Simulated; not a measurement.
# TiAu: LDA, GGA and meta-GGA on one cell, part 2 of 2

Aim: hold the geometry of TiAu and change the functional (LDA, r²SCAN, PBE), with LAPW and PAW, to see how pressure and electronic structure move. Some runs scale the volume too.

Several functionals; a Materials Project cell.

### Step 10. PBE, LAPW

Contents of input.yaml:

```yaml
crystal:
  lattice:
    - [3.278944, 0.0, 0.0]
    - [0.0, 3.278944, 0.0]
    - [0.0, 0.0, 3.278944]
  atoms:
    - { symbol: Ti, position: [0.5, 0.5, 0.5], spin: 1.0 }
    - { symbol: Au, position: [0.0, 0.0, 0.0] }
magnetization:
  spin_polarized: true
kpoints:
  mp_grid: { grid: [10, 10, 10] }
  band_path:
    path:
      - [0.0, 0.0, 0.0]
      - [0.0, 0.5, 0.0]
      - [0.5, 0.5, 0.0]
      - [0.0, 0.0, 0.0]
      - [0.5, 0.5, 0.5]
      - [0.0, 0.5, 0.0]
      - [0.5, 0.5, 0.5]
      - [0.5, 0.5, 0.0]
    npoints: 5
scf:
  occupations: { method: fermi_dirac, width: 0.03 }
hamiltonian:
  xc: pbe
  pseudopotentials: { kind: all_electron, lapw: { basis_error: 0.0005 } }
output:
  forces: true
  stress: true
  eigenvalues: true
```

The log of the run, cut to the lines that bear on the results:

```text
LAPW: plane waves up to 8.243 Å⁻¹, error target 5.0e-4 eV per atom; small_component_spin mean_spin; Ti in spheres of 1.380 Å, 12 of its electrons in bands, Dirac shells []; Au in spheres of 1.460 Å, 43 of its electrons in bands, Dirac shells []
[...]
Pseudopotentials: kind: all_electron
Pseudopotential: Ti, LAPW, valence charge 12, Koelling and Harmon's equation, gaussian nucleus
Pseudopotential: Au, LAPW, valence charge 43, Koelling and Harmon's equation, gaussian nucleus
Functional definition: PBE
[...]
Crystal: 2 atoms, lattice volume = 35.253 Å³
Basis set: ecut = 258.87692893872855 eV, 341 PW (Γ), exchange–correlation at level 2
Bands: 34, of which v1, the nominal top of the filled ones, is band 28 counted from 1 (27 counted from 0)
Symmetry: 48 space group operations
Space group: Pm-3m (ITA 221), of the structure as read, at distance tolerance 3.3e-5 Å
[...]
NSCF: frozen V_eff on 36 k-points
SCF converged after 16 iterations
Magnetization: 1.0960 μB (28.0480 up, 26.9520 down)
Absolute magnetization: 1.0988 μB (∫|ρ↑−ρ↓|)
Spin contamination: 0.0090 ħ² per cell (⟨S²⟩ above its minimum at these occupations)
Per-site moments (μB) at R_I (Å): [(0.8349797924838764, 1.3796003772323138), (0.10864126448451827, 1.4600483820401837)]
Free energy (F): -540458.886852 eV
[...]
E sigma→0 (E₀):  -540458.883262 eV
Entropy (-TS):   -0.007179 eV (-3.590 meV/atom)
Fermi energy:    19.287879 eV
[...]
--- Forces (eV/Å), atoms counted from 1 ---
  atom   1  Ti    -0.00000000     0.00000000     0.00000000
  atom   2  Au    -0.00000000    -0.00000000    -0.00000000
[...]
--- Stress (GPa, compression-positive) ---
       -0.481392       0.000000       0.000000
        0.000000      -0.481392       0.000000
        0.000000       0.000000      -0.481392
  P = ⅓ Tr σ = -0.4814 GPa (-4.814 kbar)
--- Band table (eV; the first three rows and the last of 112) ---
[...]
```

Run time: 69 s. Hardware: 1 thread, shared host.

Read from it: pressure -0.48 GPa; no gap; spin moments Ti1 0.83, Au2 0.11 μB.

### Step 11. PBE, PAW

Edit input.yaml of step 10 so:

```diff
@@ -27,3 +27,3 @@
   xc: pbe
-  pseudopotentials: { kind: all_electron, lapw: { basis_error: 0.0005 } }
+  pseudopotentials: { kind: paw }
 output:
@@ -32 +32,2 @@
   eigenvalues: true
+  efg: { contact_densities: true }
```

The log of the run, cut to the lines that bear on the results:

```text
Au: output.efg is read without spin–orbit coupling, which moves field gradients at and beside such atoms by some per cent and up to a factor of two; PAW files take it under magnetization.noncollinear and magnetization.spin_orbit
[...]
[... 4 set-up lines as earlier in the session ...]
[...]
Crystal: 2 atoms, lattice volume = 35.253 Å³
Basis set: ecut = 420 eV, 739 PW (Γ), exchange–correlation on 48×48×48 points (8 copies of the dense FFT grid, shifted against one another)
Bands: 20, of which v1, the nominal top of the filled ones, is band 16 counted from 1 (15 counted from 0)
[... 2 set-up lines as earlier in the session ...]
[...]
--- Forces (eV/Å), atoms counted from 1 ---
  atom   1  Ti     0.00000000     0.00000000     0.00000000
  atom   2  Au    -0.00000000    -0.00000000     0.00000000
[...]
--- Stress (GPa, compression-positive) ---
       -0.477377       0.000000       0.000000
        0.000000      -0.477377      -0.000000
       -0.000000       0.000000      -0.477377
  P = ⅓ Tr σ = -0.4774 GPa (-4.774 kbar)
--- PAW observables at the nuclei: V_zz in 10²¹ V/m², potentials from the cell's mean, atoms counted from 1 ---
  atom   1  Ti V_zz =    +0.000000   η = 0.0000   by run symmetry: forbidden
            electrostatic potential = -2535.886688 V   contact ρ = 56784.200165 e/Å³   contact ρ_s (e/Å³): all electrons -0.619352, valence +0.844615
  atom   2  Au V_zz =    -0.000000   η = 0.0000   by run symmetry: forbidden
            electrostatic potential = -16456.584463 V   contact ρ = 13078859.793263 e/Å³   contact ρ_s (e/Å³): all electrons -6.236113, valence -5.501889
--- Band table (eV; the first three rows and the last of 112) ---
[... band rows left out ...]
[...]
```

It took 10 s on 1 thread, shared host.

In short: pressure -0.48 GPa; no gap; spin moments Ti1 0.79, Au2 0.09 μB.

### Step 12. PBE, LAPW, volume × 0.96

Contents of input.yaml:

```yaml
crystal:
  lattice:
    - [3.2346285135, 0.0, 0.0]
    - [0.0, 3.2346285135, 0.0]
    - [0.0, 0.0, 3.2346285135]
  atoms:
    - { symbol: Ti, position: [0.5, 0.5, 0.5], spin: 1.0 }
    - { symbol: Au, position: [0.0, 0.0, 0.0] }
magnetization:
  spin_polarized: true
kpoints:
  mp_grid: { grid: [10, 10, 10] }
scf:
  occupations: { method: fermi_dirac, width: 0.03 }
hamiltonian:
  xc: pbe
  pseudopotentials: { kind: all_electron, lapw: { basis_error: 0.0005 } }
output:
  forces: true
  stress: true
  eigenvalues: true
```

The log of the run, cut to the lines that bear on the results:

```text
LAPW: plane waves up to 8.367 Å⁻¹, error target 5.0e-4 eV per atom; small_component_spin mean_spin; Ti in spheres of 1.360 Å, 12 of its electrons in bands, Dirac shells []; Au in spheres of 1.441 Å, 43 of its electrons in bands, Dirac shells []
[...]
[... 4 set-up lines as earlier in the session ...]
[...]
Crystal: 2 atoms, lattice volume = 33.843 Å³
Basis set: ecut = 266.73461531340104 eV, 341 PW (Γ), exchange–correlation at level 2
Bands: 34, of which v1, the nominal top of the filled ones, is band 28 counted from 1 (27 counted from 0)
[... 2 set-up lines as earlier in the session ...]
[...]
SCF converged after 19 iterations
Magnetization: 1.0539 μB (28.0270 up, 26.9730 down)
Absolute magnetization: 1.0564 μB (∫|ρ↑−ρ↓|)
Spin contamination: 0.0078 ħ² per cell (⟨S²⟩ above its minimum at these occupations)
Per-site moments (μB) at R_I (Å): [(0.7894856371930512, 1.3600214550728857), (0.11469449302353496, 1.4412489676814277)]
Free energy (F): -540458.865976 eV
[...]
E sigma→0 (E₀):  -540458.862429 eV
Entropy (-TS):   -0.007093 eV (-3.546 meV/atom)
Fermi energy:    20.257376 eV
[...]
--- Forces (eV/Å), atoms counted from 1 ---
  atom   1  Ti    -0.00000000     0.00000000     0.00000000
  atom   2  Au    -0.00000000    -0.00000000     0.00000000
[...]
--- Stress (GPa, compression-positive) ---
        5.449646      -0.000000       0.000000
       -0.000000       5.449646       0.000000
        0.000000       0.000000       5.449646
  P = ⅓ Tr σ = 5.4496 GPa (54.496 kbar)
--- Band table (eV; the first three rows and the last of 112) ---
[...]
```

Run time: 77 s. Hardware: 1 thread, shared host.

This run gives: pressure 5.45 GPa; no gap; spin moments Ti1 0.79, Au2 0.11 μB.

### Step 13. PBE, PAW, volume × 0.96

Edit input.yaml of step 12 so:

```diff
@@ -16,3 +16,3 @@
   xc: pbe
-  pseudopotentials: { kind: all_electron, lapw: { basis_error: 0.0005 } }
+  pseudopotentials: { kind: paw }
 output:
@@ -21 +21,2 @@
   eigenvalues: true
+  efg: { contact_densities: true }
```

The log of the run, cut to the lines that bear on the results:

```text
Au: output.efg is read without spin–orbit coupling, which moves field gradients at and beside such atoms by some per cent and up to a factor of two; PAW files take it under magnetization.noncollinear and magnetization.spin_orbit
[...]
[... 4 set-up lines as earlier in the session ...]
[...]
Crystal: 2 atoms, lattice volume = 33.843 Å³
Basis set: ecut = 420 eV, 691 PW (Γ), exchange–correlation on 48×48×48 points (8 copies of the dense FFT grid, shifted against one another)
Bands: 20, of which v1, the nominal top of the filled ones, is band 16 counted from 1 (15 counted from 0)
[... 2 set-up lines as earlier in the session ...]
[...]
--- Forces (eV/Å), atoms counted from 1 ---
  atom   1  Ti     0.00000000    -0.00000000     0.00000000
  atom   2  Au    -0.00000000     0.00000000    -0.00000000
[...]
--- Stress (GPa, compression-positive) ---
        5.452500       0.000000       0.000000
        0.000000       5.452500      -0.000000
        0.000000       0.000000       5.452500
  P = ⅓ Tr σ = 5.4525 GPa (54.525 kbar)
--- PAW observables at the nuclei: V_zz in 10²¹ V/m², potentials from the cell's mean, atoms counted from 1 ---
  atom   1  Ti V_zz =    +0.000000   η = 0.0000   by run symmetry: forbidden
            electrostatic potential = -2536.990223 V   contact ρ = 56784.678469 e/Å³   contact ρ_s (e/Å³): all electrons -0.555360, valence +0.826717
  atom   2  Au V_zz =    +0.000000   η = 0.0000   by run symmetry: forbidden
            electrostatic potential = -16457.466164 V   contact ρ = 13078881.004835 e/Å³   contact ρ_s (e/Å³): all electrons -5.526737, valence -4.770688
--- Band table (eV; the first three rows and the last of 112) ---
[... band rows left out ...]
[...]
```

It took 8.8 s on 1 thread, shared host.

In short: pressure 5.45 GPa; no gap; spin moments Ti1 0.74, Au2 0.10 μB.

### Step 14. Functionals side by side

| run | pressure (GPa) | moment Ti1 (μB) | moment Au2 (μB) | SCF cycles, all passes |
| --- | --- | --- | --- | --- |
| LDA, LAPW | -11.76 | 0.26 | 0.03 | 11 |
| LDA, PAW | -11.76 | 0.24 | 0.02 | 12 |
| LDA, LAPW, volume × 0.96 | -6.64 | 0.20 | 0.03 | 12 |
| LDA, PAW, volume × 0.96 | -6.64 | 0.19 | 0.02 | 13 |
| r²SCAN, LAPW | -2.57 | 1.02 | 0.11 | 17 |
| r²SCAN, PAW | -2.60 | 0.97 | 0.10 | 14 |
| r²SCAN, LAPW, volume × 0.96 | 3.32 | 0.98 | 0.11 | 16 |
| r²SCAN, PAW, volume × 0.96 | 3.28 | 0.93 | 0.10 | 14 |
| PBE, LAPW | -0.48 | 0.83 | 0.11 | 16 |
| PBE, PAW | -0.48 | 0.79 | 0.09 | 11 |
| PBE, LAPW, volume × 0.96 | 5.45 | 0.79 | 0.11 | 19 |
| PBE, PAW, volume × 0.96 | 5.45 | 0.74 | 0.10 | 12 |

### Step 15. Summary of results

What follows sums up all 2 parts.

```
                             quantity       value
                 pressure, LDA (LAPW)  -11.76 GPa
              pressure, r²SCAN (LAPW)   -2.57 GPa
                 pressure, PBE (LAPW)   -0.48 GPa
   pressure, LDA, LAPW, volume × 0.96   -6.64 GPa
pressure, r²SCAN, LAPW, volume × 0.96    3.32 GPa
   pressure, PBE, LAPW, volume × 0.96    5.45 GPa
```

What this shows: At the same cell the pressure rises in the order LDA (-11.8 GPa) < r²SCAN (-2.6 GPa) < PBE (-0.5 GPa) (LAPW): the lower it is, the smaller the cell that the functional wants. A straight line through the two r²SCAN volumes puts zero pressure near 17.32 Å³/atom. A straight line through the two PBE volumes puts zero pressure near 17.57 Å³/atom. Over the pairs set side by side here (LDA, LDA, r²SCAN, r²SCAN, PBE, PBE), PAW stays within 0.04 GPa of LAPW. Other magnetic orders may lie lower; this is the state that the run reached. Spin-orbit coupling is left out, though the cell holds Au; in elements this heavy it can shift bands and gaps by tenths of an eV.
